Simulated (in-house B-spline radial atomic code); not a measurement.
# Th⁹⁺: binding energies from hole states

Aim: the cost of two holes at once in Th⁹⁺, against the sum of the two single holes.

The numbers are computed with in-house B-spline radial atomic code version 1 (Dirac-Hartree-Fock, average of configuration, Fermi nucleus, basis-set limit), except any that are marked as measured or tabulated.

### 1 The atom as given

* element: thorium (Z = 90)
* charge: +9
* electrons: 81
* configuration: [Xe] 4f14 5d10 6s2 6p1
* Hamiltonian: Dirac-Coulomb
* nucleus: Fermi, rms radius 5.785 fm

Outer shells as boxes (Hund's rule):

[Xe] 4f14 5d10 6s2 6p1
```
[Xe] core
4f [↑↓][↑↓][↑↓][↑↓][↑↓][↑↓][↑↓]
5d [↑↓][↑↓][↑↓][↑↓][↑↓]
6s [↑↓]
6p [↑ ][  ][  ]
```

The boxes draw the filling by Hund's rule, which heavy ions in jj coupling don't follow; these runs average over all states of the configuration.

The run's settings:

```ini
Z = 90
electrons = 81.0
configuration = [Xe] 4f14 5d10 6s2 6p1
hamiltonian = dirac
method = hf
spin_polarised = False
nucleus = fermi
rms_radius = 5.7848
mass_number = 232
atomic_mass = 232.038053606
speed_of_light = 137.035999084
```

The reference is known from an earlier run: -26492.491801 hartree in all. Up to eight levels, counted from the top:

| orbital | occupation | energy (eV) | <r> (bohr) |
| --- | --- | --- | --- |
| 5s1/2 | 2 | -424.24 | 0.7007 |
| 5p1/2 | 2 | -360.85 | 0.7318 |
| 5p3/2 | 4 | -313.02 | 0.8044 |
| 5d3/2 | 4 | -216.40 | 0.8964 |
| 5d5/2 | 6 | -209.14 | 0.9227 |
| 6s1/2 | 2 | -151.58 | 1.439 |
| 6p1/2 | 0.333333 | -133.19 | 1.547 |
| 6p3/2 | 0.666667 | -122.20 | 1.678 |

Single holes known from earlier runs (ΔSCF): 3p3/2 4189.68 eV, 4f5/2 469.24 eV, 4f7/2 459.74 eV, 5p1/2 358.22 eV, 5p3/2 310.92 eV, 5d3/2 214.67 eV, 5d5/2 207.55 eV, 6s 151.23 eV.

### 2 The 3p3/2 and 4f7/2 holes

In configurations, a minus sign after the shell means j = l − 1/2 and a plus sign j = l + 1/2; the count of electrons follows.

Changes to the settings of step 1:

```diff
@@ -1,4 +1,4 @@
 Z = 90
-electrons = 81.0
-configuration = [Xe] 4f14 5d10 6s2 6p1
+electrons = 79.0
+configuration = 1s2 2s2 2p6 3s2 3p-2 3p+3 3d10 4s2 4p6 4d10 4f-6 4f+7 5s2 5p6 5d10 6s2 6p1
 hamiltonian = dirac
```

The program writes no log. Results of the run, from its result record (rounded, main fields):

```text
{
  "status": "converged",
  "iterations": 9,
  "energy [hartree]": {"total": -26319.7164763, "kinetic": 31845.5809569, "nuclear": -66987.7819666, "coulomb": 9252.320308, "exact_exchange": -429.835774581},
  "breit [hartree]": {"gaunt": 38.33699, "retardation": -4.024707, "frequency_dependence": -0.8617843},
  "qed [hartree]": {"self_energy": 30.7915, "uehling": -7.43852, "wichmann_kroll": 0.3860492},
  "recoil [hartree]": 0.03604211,
  "total_with_corrections [hartree]": -26262.4908991,
  "orbitals [hartree, bohr; first row names the columns]": [
    ["name", "occ", "eps", "<r>"],
    ["1s1/2", 2.0, -4069.8707, 0.014103],
    ["2s1/2", 2.0, -769.15196, 0.05842],
    ["2p1/2", 2.0, -740.7426, 0.047499],
    ["2p3/2", 4.0, -614.09951, 0.057452],
    ["3s1/2", 2.0, -202.17965, 0.15155],
    ["3p1/2", 2.0, -189.67331, 0.14264],
    ["3p3/2", 3.0, -160.27666, 0.1609],
    ["3d3/2", 4.0, -139.96865, 0.13854],
    ["3d5/2", 6.0, -133.72188, 0.14372],
    ["4s1/2", 2.0, -58.079809, 0.32816],
    ["4p1/2", 2.0, -52.292383, 0.32665],
    ["4p3/2", 4.0, -44.349244, 0.35992],
    ["4d3/2", 4.0, -35.090797, 0.35649],
    ["4d5/2", 6.0, -33.508507, 0.36698],
    ["4f5/2", 6.0, -21.332233, 0.35404],
    ["4f7/2", 7.0, -20.884862, 0.35948],
    ["5s1/2", 2.0, -18.030975, 0.68231],
    ["5p1/2", 2.0, -15.646287, 0.7088],
    ["5p3/2", 4.0, -13.724589, 0.77658],
    ["5d3/2", 4.0, -10.037867, 0.84983],
    ["5d5/2", 6.0, -9.7248002, 0.87373],
    ["6s1/2", 2.0, -7.0446686, 1.3543],
    ["6p1/2", 0.33333, -6.3039553, 1.4403],
    ["6p3/2", 0.66667, -5.8122019, 1.5556]
  ],
  "sum_r [bohr^k]": {"-1": 744.4326, "1": 32.73129, "2": 24.86993},
  "energy_minus_base [hartree]": 172.775325,
  "energy_minus_base_with_corrections [hartree]": 172.411113
}
```

Wall time 1.4 s (1 thread, shared host).

energy_minus_base is the energy less that of the reference run.

### 3 The 5d5/2 and 6s holes

The run's settings:

```ini
Z = 90
electrons = 79.0
configuration = 1s2 2s2 2p6 3s2 3p6 3d10 4s2 4p6 4d10 4f14 5s2 5p6 5d-4 5d+5 6s1 6p1
hamiltonian = dirac
method = hf
spin_polarised = False
nucleus = fermi
rms_radius = 5.7848
mass_number = 232
atomic_mass = 232.038053606
speed_of_light = 137.035999084
```

From the record:

```text
{
  "status": "converged",
  "iterations": 9,
  "energy [hartree]": {"total": -26478.6392021, "kinetic": 32007.2924236, "nuclear": -67488.3588131, "coulomb": 9443.8081782, "exact_exchange": -441.380990758},
  "breit [hartree]": {"gaunt": 38.76014, "retardation": -4.093286, "frequency_dependence": -0.8997237},
  "qed [hartree]": {"self_energy": 30.8228, "uehling": -7.431673, "wichmann_kroll": 0.3857421},
  "recoil [hartree]": 0.03603574,
  "total_with_corrections [hartree]": -26421.0591715,
  "orbitals [hartree, bohr; first row names the columns]": [
    ["name", "occ", "eps", "<r>"],
    ["1s1/2", 2.0, -4064.3988, 0.014104],
    ["2s1/2", 2.0, -764.47426, 0.058445],
    ["2p1/2", 2.0, -735.83337, 0.047526],
    ["2p3/2", 4.0, -609.50902, 0.05744],
    ["3s1/2", 2.0, -198.97778, 0.15192],
    ["3p1/2", 2.0, -186.00893, 0.14305],
    ["3p3/2", 4.0, -156.76011, 0.16085],
    ["3d3/2", 4.0, -136.1907, 0.13912],
    ["3d5/2", 6.0, -130.22928, 0.14442],
    ["4s1/2", 2.0, -55.998113, 0.33121],
    ["4p1/2", 2.0, -50.158165, 0.33022],
    ["4p3/2", 4.0, -42.510604, 0.36465],
    ["4d3/2", 4.0, -33.131683, 0.36269],
    ["4d5/2", 6.0, -31.692974, 0.37379],
    ["4f5/2", 6.0, -19.339199, 0.36593],
    ["4f7/2", 8.0, -18.974794, 0.37115],
    ["5s1/2", 2.0, -17.175339, 0.69826],
    ["5p1/2", 2.0, -14.863961, 0.72679],
    ["5p3/2", 4.0, -13.023328, 0.79616],
    ["5d3/2", 4.0, -9.4857538, 0.88052],
    ["5d5/2", 5.0, -9.2009251, 0.90454],
    ["6s1/2", 1.0, -6.8573961, 1.3862],
    ["6p1/2", 0.33333, -6.0665854, 1.4824],
    ["6p3/2", 0.66667, -5.607664, 1.6019]
  ],
  "sum_r [bohr^k]": {"-1": 749.9944, "1": 31.79384, "2": 23.43436},
  "energy_minus_base [hartree]": 13.852599,
  "energy_minus_base_with_corrections [hartree]": 13.8428403
}
```

Run time: 1.4 s. Hardware: 1 thread, shared host.

### 4 The 4f5/2 and 5p3/2 holes

The run's settings:

```ini
Z = 90
electrons = 79.0
configuration = 1s2 2s2 2p6 3s2 3p6 3d10 4s2 4p6 4d10 4f-5 4f+8 5s2 5p-2 5p+3 5d10 6s2 6p1
hamiltonian = dirac
method = hf
spin_polarised = False
nucleus = fermi
rms_radius = 5.7848
mass_number = 232
atomic_mass = 232.038053606
speed_of_light = 137.035999084
```

From the record:

```text
{
  "status": "converged",
  "iterations": 9,
  "energy [hartree]": {"total": -26462.7363811, "kinetic": 31994.6347917, "nuclear": -67384.5954042, "coulomb": 9365.097554, "exact_exchange": -437.87332254},
  "breit [hartree]": {"gaunt": 38.7541, "retardation": -4.093303, "frequency_dependence": -0.8980269},
  "qed [hartree]": {"self_energy": 30.8348, "uehling": -7.434791, "wichmann_kroll": 0.3858955},
  "recoil [hartree]": 0.03605958,
  "total_with_corrections [hartree]": -26405.1516382,
  "orbitals [hartree, bohr; first row names the columns]": [
    ["name", "occ", "eps", "<r>"],
    ["1s1/2", 2.0, -4065.5976, 0.014104],
    ["2s1/2", 2.0, -765.72487, 0.058448],
    ["2p1/2", 2.0, -737.06773, 0.047528],
    ["2p3/2", 4.0, -610.75527, 0.057445],
    ["3s1/2", 2.0, -200.29754, 0.1519],
    ["3p1/2", 2.0, -187.29999, 0.14303],
    ["3p3/2", 4.0, -158.07627, 0.16084],
    ["3d3/2", 4.0, -137.44838, 0.13905],
    ["3d5/2", 6.0, -131.56422, 0.14441],
    ["4s1/2", 2.0, -57.093544, 0.33028],
    ["4p1/2", 2.0, -51.205803, 0.32918],
    ["4p3/2", 4.0, -43.540939, 0.36359],
    ["4d3/2", 4.0, -34.06516, 0.36078],
    ["4d5/2", 6.0, -32.736589, 0.37099],
    ["4f5/2", 5.0, -20.380926, 0.3617],
    ["4f7/2", 8.0, -20.053434, 0.36658],
    ["5s1/2", 2.0, -17.681678, 0.68835],
    ["5p1/2", 2.0, -15.369941, 0.71679],
    ["5p3/2", 3.0, -13.538264, 0.78403],
    ["5d3/2", 4.0, -9.8604747, 0.86264],
    ["5d5/2", 6.0, -9.5303684, 0.88711],
    ["6s1/2", 2.0, -6.9923471, 1.3642],
    ["6p1/2", 0.33333, -6.2567996, 1.451],
    ["6p3/2", 0.66667, -5.7666525, 1.568]
  ],
  "sum_r [bohr^k]": {"-1": 748.8416, "1": 32.50218, "2": 24.80686},
  "energy_minus_base [hartree]": 29.75542,
  "energy_minus_base_with_corrections [hartree]": 29.7503736
}
```

Run time: 1.4 s. Hardware: 1 thread, shared host.

### 5 The 3p3/2 and 5d3/2 holes

The run's settings:

```ini
Z = 90
electrons = 79.0
configuration = 1s2 2s2 2p6 3s2 3p-2 3p+3 3d10 4s2 4p6 4d10 4f14 5s2 5p6 5d-3 5d+6 6s2 6p1
hamiltonian = dirac
method = hf
spin_polarised = False
nucleus = fermi
rms_radius = 5.7848
mass_number = 232
atomic_mass = 232.038053606
speed_of_light = 137.035999084
```

From the record:

```text
{
  "status": "converged",
  "iterations": 9,
  "energy [hartree]": {"total": -26329.5940921, "kinetic": 31852.4819405, "nuclear": -67051.3182787, "coulomb": 9301.06495656, "exact_exchange": -431.822710423},
  "breit [hartree]": {"gaunt": 38.31623, "retardation": -4.021539, "frequency_dependence": -0.8614145},
  "qed [hartree]": {"self_energy": 30.78772, "uehling": -7.437808, "wichmann_kroll": 0.3860122},
  "recoil [hartree]": 0.03602085,
  "total_with_corrections [hartree]": -26272.3888731,
  "orbitals [hartree, bohr; first row names the columns]": [
    ["name", "occ", "eps", "<r>"],
    ["1s1/2", 2.0, -4069.1465, 0.014103],
    ["2s1/2", 2.0, -768.34978, 0.058416],
    ["2p1/2", 2.0, -739.95295, 0.047495],
    ["2p3/2", 4.0, -613.30189, 0.057447],
    ["3s1/2", 2.0, -201.27483, 0.15156],
    ["3p1/2", 2.0, -188.75719, 0.14263],
    ["3p3/2", 3.0, -159.39114, 0.16092],
    ["3d3/2", 4.0, -139.04313, 0.13855],
    ["3d5/2", 6.0, -132.86051, 0.14377],
    ["4s1/2", 2.0, -57.372894, 0.32899],
    ["4p1/2", 2.0, -51.555056, 0.32765],
    ["4p3/2", 4.0, -43.724284, 0.3612],
    ["4d3/2", 4.0, -34.394013, 0.35879],
    ["4d5/2", 6.0, -32.939148, 0.36881],
    ["4f5/2", 6.0, -20.616597, 0.35751],
    ["4f7/2", 8.0, -20.216848, 0.36313],
    ["5s1/2", 2.0, -17.750694, 0.68735],
    ["5p1/2", 2.0, -15.318069, 0.71449],
    ["5p3/2", 4.0, -13.522221, 0.78362],
    ["5d3/2", 3.0, -9.8716347, 0.85981],
    ["5d5/2", 6.0, -9.5855114, 0.88383],
    ["6s1/2", 2.0, -6.9932142, 1.3635],
    ["6p1/2", 0.33333, -6.2514298, 1.4519],
    ["6p3/2", 0.66667, -5.7747164, 1.5652]
  ],
  "sum_r [bohr^k]": {"-1": 745.1385, "1": 32.48896, "2": 24.62555},
  "energy_minus_base [hartree]": 162.897709,
  "energy_minus_base_with_corrections [hartree]": 162.513139
}
```

Run time: 1.4 s. Hardware: 1 thread, shared host.

### 6 The 3p3/2 and 5p1/2 holes

The run's settings:

```ini
Z = 90
electrons = 79.0
configuration = 1s2 2s2 2p6 3s2 3p-2 3p+3 3d10 4s2 4p6 4d10 4f14 5s2 5p-1 5p+4 5d10 6s2 6p1
hamiltonian = dirac
method = hf
spin_polarised = False
nucleus = fermi
rms_radius = 5.7848
mass_number = 232
atomic_mass = 232.038053606
speed_of_light = 137.035999084
```

From the record:

```text
{
  "status": "converged",
  "iterations": 9,
  "energy [hartree]": {"total": -26324.158133, "kinetic": 31841.7103958, "nuclear": -67025.0937427, "coulomb": 9290.29817673, "exact_exchange": -431.072962913},
  "breit [hartree]": {"gaunt": 38.28687, "retardation": -4.018536, "frequency_dependence": -0.8622503},
  "qed [hartree]": {"self_energy": 30.78403, "uehling": -7.4368, "wichmann_kroll": 0.3859482},
  "recoil [hartree]": 0.0360555,
  "total_with_corrections [hartree]": -26266.9828196,
  "orbitals [hartree, bohr; first row names the columns]": [
    ["name", "occ", "eps", "<r>"],
    ["1s1/2", 2.0, -4069.3974, 0.014103],
    ["2s1/2", 2.0, -768.52473, 0.058415],
    ["2p1/2", 2.0, -740.12733, 0.047496],
    ["2p3/2", 4.0, -613.47694, 0.057446],
    ["3s1/2", 2.0, -201.43191, 0.15155],
    ["3p1/2", 2.0, -188.89852, 0.14265],
    ["3p3/2", 3.0, -159.55023, 0.16092],
    ["3d3/2", 4.0, -139.20697, 0.13853],
    ["3d5/2", 6.0, -133.01815, 0.14376],
    ["4s1/2", 2.0, -57.518069, 0.32894],
    ["4p1/2", 2.0, -51.676877, 0.32796],
    ["4p3/2", 4.0, -43.870585, 0.36106],
    ["4d3/2", 4.0, -34.548407, 0.35801],
    ["4d5/2", 6.0, -33.085437, 0.36863],
    ["4f5/2", 6.0, -20.76398, 0.35716],
    ["4f7/2", 8.0, -20.363566, 0.36281],
    ["5s1/2", 2.0, -17.756873, 0.68662],
    ["5p1/2", 1.0, -15.530355, 0.71205],
    ["5p3/2", 4.0, -13.581828, 0.78212],
    ["5d3/2", 4.0, -9.8535809, 0.86044],
    ["5d5/2", 6.0, -9.6416392, 0.88074],
    ["6s1/2", 2.0, -7.0126815, 1.36],
    ["6p1/2", 0.33333, -6.2616608, 1.4513],
    ["6p3/2", 0.66667, -5.7881524, 1.5615]
  ],
  "sum_r [bohr^k]": {"-1": 744.8472, "1": 32.58973, "2": 24.79811},
  "energy_minus_base [hartree]": 168.333668,
  "energy_minus_base_with_corrections [hartree]": 167.919192
}
```

Run time: 1.4 s. Hardware: 1 thread, shared host.

### 7 Binding energies

| two holes | ΔSCF (eV) | less the two single holes (eV) |
| --- | --- | --- |
| 3p3/2 and 4f7/2 | 4701.46 | 52.04 |
| 5d5/2 and 6s | 376.95 | 18.16 |
| 4f5/2 and 5p3/2 | 809.69 | 29.53 |
| 3p3/2 and 5d3/2 | 4432.67 | 28.32 |
| 3p3/2 and 5p1/2 | 4580.59 | 32.69 |

What this shows: Two holes cost more than the sum of each, because the second electron leaves a more charged ion. The excess runs from 18.2 eV (5d5/2 and 6s) to 52.0 eV (3p3/2 and 4f7/2); it tends to be largest where both holes are compact. Two partly filled shells share a symmetry and can mix in the average, which may lower the energy, in these hole states: 3p3/2 and 4f7/2; 4f5/2 and 5p3/2; 3p3/2 and 5d3/2; 3p3/2 and 5p1/2; 3p3/2; 5p1/2; 5p3/2. Values are for the free ion, measured from the vacuum level.
